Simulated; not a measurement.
# C₃H₁₀BFO: one molecule under many settings, part 2 of 2

Gaussian basis; the settings change from run to run. The steps go on from the part before.

### 8 PBE-QIDH/aug-pcseg-2

Set apart from the defaults: atoms shaken by 0.08 Å, a point charge of 0.50 e beside it.

in.yaml reads:

```yaml
crystal:
  periodic: [false, false, false]
  atoms:
    - {symbol: C, position_ang: [0.238135, 1.526461, 1.495242]}
    - {symbol: O, position_ang: [0.803351, 0.145951, 0.790366]}
    - {symbol: B, position_ang: [-0.026452, -0.146074, -0.727066]}
    - {symbol: C, position_ang: [0.870512, -1.351275, -1.089304]}
    - {symbol: C, position_ang: [-1.610373, -0.430464, -0.182830]}
    - {symbol: F, position_ang: [0.133126, 1.024185, -1.521323]}
    - {symbol: H, position_ang: [0.105248, 2.316990, 0.810338]}
    - {symbol: H, position_ang: [-0.864412, 1.342412, 1.875782]}
    - {symbol: H, position_ang: [0.810096, 1.754883, 2.256006]}
    - {symbol: H, position_ang: [1.509521, 0.346817, 0.476441]}
    - {symbol: H, position_ang: [0.667436, -1.665318, -2.133145]}
    - {symbol: H, position_ang: [0.897123, -2.277230, -0.481471]}
    - {symbol: H, position_ang: [2.048227, -0.933938, -1.331185]}
    - {symbol: H, position_ang: [-2.073423, -0.654968, -1.073151]}
    - {symbol: H, position_ang: [-1.614160, -1.312691, 0.697300]}
    - {symbol: H, position_ang: [-2.122921, 0.536963, 0.065117]}
basis:
  gaussian: {orbitals: aug-pcseg-2, point_charges: [{charge: 0.50, position_ang: [5.737, -0.665, 0.858]}]}
hamiltonian: {xc: {name: PBE-QIDH}}
output: {forces: true}
```

Started as:

```sh
$ dft run in.yaml --threads 4 --pin off --events-out ev --progress --plain --max-ram 11315MiB
```

Log:

```text
Functional definition: PBE-QIDH
  name "PBE-QIDH"
  cite "Brémond, Sancho-García, Pérez-Jiménez & Adamo, J. Chem. Phys. 141, 031101 (2014) doi:10.1063/1.4890314"
  cite "Perdew, Burke & Ernzerhof, Phys. Rev. Lett. 77, 3865 (1996) doi:10.1103/PhysRevLett.77.3865"
  parameter a = 3^(-1/3)
  parameter c = 1/3
  exchange = (1 - a)*pbe_x + a*exact_x
  correlation = (1 - c)*pbe_c + c*(mp2_os + mp2_ss)
3051 factors; integrals over basis functions are off by at most 8.0e-4 eV
mean field evaluation 1: about -8686.2262 eV, gradient 5.8e1 eV
mean field evaluation 2: about -8686.3105 eV, gradient 5.8e1 eV
mean field evaluation 4: about -8693.6043 eV, gradient 5.3e0 eV
mean field evaluation 8: about -8693.6705 eV, gradient 1.1e-1 eV
mean field evaluation 16: about -8693.6706 eV, gradient 6.0e-5 eV
mean field -8693.67058069 eV, -319.4865010587 hartree, gradient 5.6e-6 eV, S^2 0.000000; 0 other end points of the search recorded, 0 dependent functions left out
6 core orbitals not correlated: weight in the atoms' cores, before any rotation towards them, 1.000 or more for the frozen orbitals, at most 0.000 for the correlated occupied ones
reference -8693.67060237 eV, -319.4865018554 hartree; 19, 19 occupied and 481, 481 virtual orbitals, 3051 factors
second order -35.04169634 eV of doubles, -0.00000000 eV of singles
the calculation of the forces begins
Total energy: -8705.35116781 eV, -319.9157547182 hartree
Atom 0 at     0.238135     1.526461     1.495242 Å, force    -4.848557    -4.171223    -3.003418 eV/Å
Atom 1 at     0.803351     0.145951     0.790366 Å, force   -15.265325     0.465626     7.234175 eV/Å
Atom 2 at    -0.026452    -0.146074    -0.727066 Å, force    -2.182774     0.581038     1.356291 eV/Å
Atom 3 at     0.870512    -1.351275    -1.089304 Å, force     3.665948    -0.253763    -2.745290 eV/Å
Atom 4 at    -1.610373    -0.430464    -0.182830 Å, force     2.863257     0.215067     2.681219 eV/Å
Atom 5 at     0.133126     1.024185    -1.521323 Å, force     0.016846    -1.353570     1.199657 eV/Å
Atom 6 at     0.105248     2.316990     0.810338 Å, force     0.549257     0.385364    -1.284789 eV/Å
Atom 7 at    -0.864412     1.342412     1.875782 Å, force     2.696032    -0.402745    -0.887532 eV/Å
Atom 8 at     0.810096     1.754883     2.256006 Å, force     3.219086     0.758101     3.632268 eV/Å
Atom 9 at     1.509521     0.346817     0.476441 Å, force    13.785418     3.948701    -5.690182 eV/Å
Atom 10 at     0.667436    -1.665318    -2.133145 Å, force    -0.225560    -0.026825     0.550359 eV/Å
Atom 11 at     0.897123    -2.277230    -0.481471 Å, force     0.008341     0.956554    -0.185592 eV/Å
Atom 12 at     2.048227    -0.933938    -1.331185 Å, force    -2.976892    -1.212400     1.129636 eV/Å
Atom 13 at    -2.073423    -0.654968    -1.073151 Å, force    -1.481873    -1.509042    -1.777958 eV/Å
Atom 14 at    -1.614160    -1.312691     0.697300 Å, force    -0.405371     2.703258    -2.721256 eV/Å
Atom 15 at    -2.122921     0.536963     0.065117 Å, force     0.568398    -1.055258     0.530856 eV/Å
Dipole moment:     0.123399     0.373914     0.653679 e Å
```

Run time: 57 s. Hardware: 4 threads of Intel Xeon 6975P-C, shared host; peak memory 4.1 GiB.

Largest force 16.899 eV/Å, dipole 3.67 D.

### 9 B97M-V/6-31++G**

Set apart from the defaults: charge -1, multiplicity 2, high accuracy.

in.yaml reads:

```yaml
crystal:
  periodic: [false, false, false]
  atoms:
    - {symbol: C, position_ang: [0.257899, 1.504842, 1.482111]}
    - {symbol: O, position_ang: [0.704038, 0.287845, 0.871981]}
    - {symbol: B, position_ang: [-0.057656, -0.157438, -0.664642]}
    - {symbol: C, position_ang: [0.906513, -1.332997, -1.137628]}
    - {symbol: C, position_ang: [-1.561955, -0.481841, -0.269718]}
    - {symbol: F, position_ang: [0.111254, 1.028152, -1.368956]}
    - {symbol: H, position_ang: [0.267439, 2.320078, 0.758031]}
    - {symbol: H, position_ang: [-0.758444, 1.325813, 1.822957]}
    - {symbol: H, position_ang: [0.894723, 1.733229, 2.337101]}
    - {symbol: H, position_ang: [1.639588, 0.363023, 0.651549]}
    - {symbol: H, position_ang: [0.575396, -1.695023, -2.116097]}
    - {symbol: H, position_ang: [0.899110, -2.190890, -0.459757]}
    - {symbol: H, position_ang: [1.946704, -1.009702, -1.271164]}
    - {symbol: H, position_ang: [-2.085855, -0.853274, -1.156596]}
    - {symbol: H, position_ang: [-1.641527, -1.260313, 0.494174]}
    - {symbol: H, position_ang: [-2.120129, 0.395898, 0.071054]}
basis:
  gaussian: {orbitals: "6-31++G**"}
total_charge: -1
magnetization: {spin_polarized: true, initial_magnetization: 1}
hamiltonian: {xc: {name: B97M-V}}
accuracy: high
output: {forces: true}
```

The command is unchanged.

Log:

```text
Functional definition: B97M-V
  name "B97M-V"
  cite "Mardirossian & Head-Gordon, J. Chem. Phys. 142, 074111 (2015) doi:10.1063/1.4907719"
  cite "Becke, J. Chem. Phys. 107, 8554 (1997) doi:10.1063/1.475007"
  cite "Vydrov & Van Voorhis, J. Chem. Phys. 133, 244103 (2010) doi:10.1063/1.3521275"
  # Of w^i u^j: cxij and so on, Table III.
  parameter cx00 = 1.000
  parameter cx01 = 1.308
  parameter cx02 = 1.901
  parameter cx10 = 0.416
  parameter cx11 = 3.070
  parameter css00 = 1.000
  parameter css02 = -1.855
  parameter css10 = -5.668
  parameter css32 = -20.497
  parameter css42 = -20.364
  parameter cos00 = 1.000
  parameter cos01 = 1.573
  parameter cos03 = -6.298
  parameter cos10 = 2.535
  parameter cos32 = -6.427
  parameter b = 6.0
  parameter c = 0.01
  gx(w, u) = cx00 + cx01*u + cx02*u^2 + (cx10 + cx11*u)*w
  gss(w, u) = css00 + css02*u^2 + css10*w + (css32*w^3 + css42*w^4)*u^2
  gos(w, u) = cos00 + cos01*u + cos03*u^3 + cos10*w + cos32*w^3*u^2
  exchange = spin_sum(e_x_unif_s*gx(b97_w, b97_u_x))
  correlation = spin_sum(e_c_pw_mod_same_spin*gss(b97_w, b97_u_same))
      + integral(e_c_pw_mod_opposite_spin*gos(b97_w_opposite, b97_u_opposite)) + vv10(b, c)
3929 factors; integrals over basis functions are off by at most 3.3e-9 eV
mean field evaluation 1: about -8703.3273 eV, gradient 4.9e1 eV
mean field evaluation 2: about -8687.3976 eV, gradient 6.8e1 eV
mean field evaluation 4: about -8715.2266 eV, gradient 6.1e0 eV
mean field evaluation 8: about -8715.4800 eV, gradient 5.3e-1 eV
mean field evaluation 16: about -8715.4851 eV, gradient 3.6e-3 eV
mean field evaluation 32: about -8715.4851 eV, gradient 8.2e-8 eV
mean field -8715.48506795 eV, -320.2881686791 hartree, gradient 8.2e-8 eV, S^2 0.752374; 3 other end points of the search recorded, 0 dependent functions left out
the calculation of the forces begins
reference -8715.48507474 eV, -320.2881689288 hartree; 26, 25 occupied and 148, 149 virtual orbitals, 3929 factors
Total energy: -8715.48507474 eV, -320.2881689288 hartree
Atom 0 at     0.257899     1.504842     1.482111 Å, force    -0.086801     0.175149     0.079884 eV/Å
Atom 1 at     0.704038     0.287845     0.871981 Å, force    -0.575110    -0.356332    -0.155689 eV/Å
Atom 2 at    -0.057656    -0.157438    -0.664642 Å, force     0.064912    -0.232066     0.337086 eV/Å
Atom 3 at     0.906513    -1.332997    -1.137628 Å, force    -0.052509     0.033898    -0.035142 eV/Å
Atom 4 at    -1.561955    -0.481841    -0.269718 Å, force     0.028558     0.001226    -0.046650 eV/Å
Atom 5 at     0.111254     1.028152    -1.368956 Å, force    -0.031453     0.295425    -0.284381 eV/Å
Atom 6 at     0.267439     2.320078     0.758031 Å, force     0.047281     0.029088     0.014565 eV/Å
Atom 7 at    -0.758444     1.325813     1.822957 Å, force     0.007283    -0.029046     0.015103 eV/Å
Atom 8 at     0.894723     1.733229     2.337101 Å, force     0.053556     0.000890    -0.010583 eV/Å
Atom 9 at     1.639588     0.363023     0.651549 Å, force     0.598077     0.150106     0.061446 eV/Å
Atom 10 at     0.575396    -1.695023    -2.116097 Å, force    -0.011530    -0.041524    -0.049686 eV/Å
Atom 11 at     0.899110    -2.190890    -0.459757 Å, force     0.030333    -0.005499     0.020513 eV/Å
Atom 12 at     1.946704    -1.009702    -1.271164 Å, force    -0.005866    -0.003274     0.048355 eV/Å
Atom 13 at    -2.085855    -0.853274    -1.156596 Å, force    -0.057049    -0.029609    -0.044520 eV/Å
Atom 14 at    -1.641527    -1.260313     0.494174 Å, force    -0.004709     0.021646     0.022700 eV/Å
Atom 15 at    -2.120129     0.395898     0.071054 Å, force    -0.004973    -0.010077     0.027001 eV/Å
Dipole moment:    -0.260036     0.094619    -0.227627 e Å
```

It took 50 s on 4 threads of Intel Xeon 6975P-C, shared host; peak memory 2 GiB.

Largest force 0.694 eV/Å, ⟨S²⟩ 0.752.

### 10 wB97/6-31G

This run has density fitting with def2-universal-jkfit.

in.yaml, as its differences from that of step 9:

```diff
@@ -20,7 +20,4 @@
 basis:
-  gaussian: {orbitals: "6-31++G**"}
-total_charge: -1
-magnetization: {spin_polarized: true, initial_magnetization: 1}
-hamiltonian: {xc: {name: B97M-V}}
-accuracy: high
+  gaussian: {orbitals: 6-31G, fitting: {mean_field: def2-universal-jkfit}}
+hamiltonian: {xc: {name: wB97}}
 output: {forces: true}
```

Launched as before.

Log:

```text
Functional definition: wB97
  name "wB97"
  cite "Chai & Head-Gordon, J. Chem. Phys. 128, 084106 (2008) doi:10.1063/1.2834918"
  cite "Becke, J. Chem. Phys. 107, 8554 (1997) doi:10.1063/1.475007"
  parameter omega = 0.4/bohr
  parameter cx1 = 1.13116
  parameter cx2 = -2.74915
  parameter cx3 = 12.0900
  parameter cx4 = -5.71642
  parameter css1 = -2.55352
  parameter css2 = 11.8926
  parameter css3 = -26.9452
  parameter css4 = 17.0927
  parameter cos1 = 3.99051
  parameter cos2 = -17.0066
  parameter cos3 = 1.07292
  parameter cos4 = 8.88211
  # The coefficients of nought are those of the uniform gas.
  exchange = spin_sum(e_x_unif_sr(omega)*poly(b97_u_x, 1, cx1, cx2, cx3, cx4)) + exact_x_lr(omega)
  correlation = spin_sum(e_c_pw_same_spin*poly(b97_u_same, 1, css1, css2, css3, css4))
      + integral(e_c_pw_opposite_spin*poly(b97_u_opposite, 1, cos1, cos2, cos3, cos4))
634 factors; integrals over basis functions are off by at most 4.2e-2 eV
634 factors; integrals over basis functions are off by at most 4.8e-7 eV
mean field evaluation 1: about -8708.5528 eV, gradient 4.4e1 eV
mean field evaluation 2: about -8710.7339 eV, gradient 3.4e1 eV
mean field evaluation 4: about -8712.6582 eV, gradient 1.7e0 eV
mean field evaluation 8: about -8712.6660 eV, gradient 8.9e-2 eV
mean field evaluation 16: about -8712.6660 eV, gradient 1.4e-5 eV
mean field -8712.66599270 eV, -320.1845695748 hartree, gradient 1.4e-5 eV, S^2 0.000000; 0 other end points of the search recorded, 0 dependent functions left out
the calculation of the forces begins
reference -8712.66598528 eV, -320.1845693020 hartree; 25, 25 occupied and 49, 49 virtual orbitals, 634 factors
Total energy: -8712.66598528 eV, -320.1845693020 hartree
Atom 0 at     0.257899     1.504842     1.482111 Å, force    -0.499442     0.794427     0.588329 eV/Å
Atom 1 at     0.704038     0.287845     0.871981 Å, force     0.143289    -0.457449    -0.449306 eV/Å
Atom 2 at    -0.057656    -0.157438    -0.664642 Å, force    -0.474800    -1.801946     0.836168 eV/Å
Atom 3 at     0.906513    -1.332997    -1.137628 Å, force     0.021768    -0.008252    -0.040717 eV/Å
Atom 4 at    -1.561955    -0.481841    -0.269718 Å, force    -0.031788    -0.038721    -0.054092 eV/Å
Atom 5 at     0.111254     1.028152    -1.368956 Å, force     0.296543     1.728022    -0.893687 eV/Å
Atom 6 at     0.267439     2.320078     0.758031 Å, force    -0.018302     0.061693    -0.090887 eV/Å
Atom 7 at    -0.758444     1.325813     1.822957 Å, force    -0.095726     0.006649     0.024946 eV/Å
Atom 8 at     0.894723     1.733229     2.337101 Å, force     0.029960     0.039985     0.091916 eV/Å
Atom 9 at     1.639588     0.363023     0.651549 Å, force     0.652218    -0.276138    -0.057101 eV/Å
Atom 10 at     0.575396    -1.695023    -2.116097 Å, force    -0.049483    -0.043212    -0.127517 eV/Å
Atom 11 at     0.899110    -2.190890    -0.459757 Å, force    -0.035059    -0.064092     0.124417 eV/Å
Atom 12 at     1.946704    -1.009702    -1.271164 Å, force     0.133055     0.046833    -0.003898 eV/Å
Atom 13 at    -2.085855    -0.853274    -1.156596 Å, force    -0.076718    -0.045883    -0.123721 eV/Å
Atom 14 at    -1.641527    -1.260313     0.494174 Å, force     0.060261    -0.081460     0.109950 eV/Å
Atom 15 at    -2.120129     0.395898     0.071054 Å, force    -0.055777     0.139543     0.065200 eV/Å
Dipole moment:     0.366203     0.292266     0.689643 e Å
```

It took 1.2 s on 4 threads of Intel Xeon 6975P-C, shared host.

Largest force 2.042 eV/Å, dipole 4.00 D.

### 11 The runs in one table

```csv
level,charge,multiplicity,geometry,functions,energy (eV),time
PBE0/6-31++G**,0,1,shaken,174,-8706.799,0.8 s
B3LYP5/6-31++G**,0,1,relaxed,174,-8712.331,2.1 s
rPW86-PBE/def2-SVPD,0,1,relaxed,206,-8728.093,3.5 s
MP2/6-31++G**,0,1,shaken,174,-8688.657,1 s
wPBEh/def2-mTZVPP,0,1,shaken,174,-8703.715,2 s
B3LYP/6-31G,0,1,shaken,74,-8703.833,0.45 s
PBE-QIDH/aug-pcseg-2,0,1,"shaken, point charge",506,-8705.351,57 s
B97M-V/6-31++G**,-1,2,relaxed,174,-8715.485,50 s
wB97/6-31G,0,1,relaxed,74,-8712.666,1.2 s
```

### 12 Summary of results

What follows sums up all 2 parts.

| quantity | value |
| --- | --- |
| runs | 9 |
| quickest | B3LYP/6-31G, 0.45 s |
| slowest | PBE-QIDH/aug-pcseg-2, 57 s |
| spread of total energies, same state and geometry | 15.8 eV |
| dipole, same state and geometry | 3.71 to 4.00 D |

In words: PBE-QIDH/aug-pcseg-2 took 127 times as long as B3LYP/6-31G. The jobs differ in tasks and options as well as level. The totals spread over 16 eV; they can't be compared across methods or bases. At the PBE0-D4/def2-TZVP geometry and in the same state, the sound runs without point charges leave forces up to 2.04 eV/Å (wB97/6-31G), against 15.0 eV/Å where the atoms were moved. At that geometry and state the dipole changes by 8 % between the lowest and highest value.
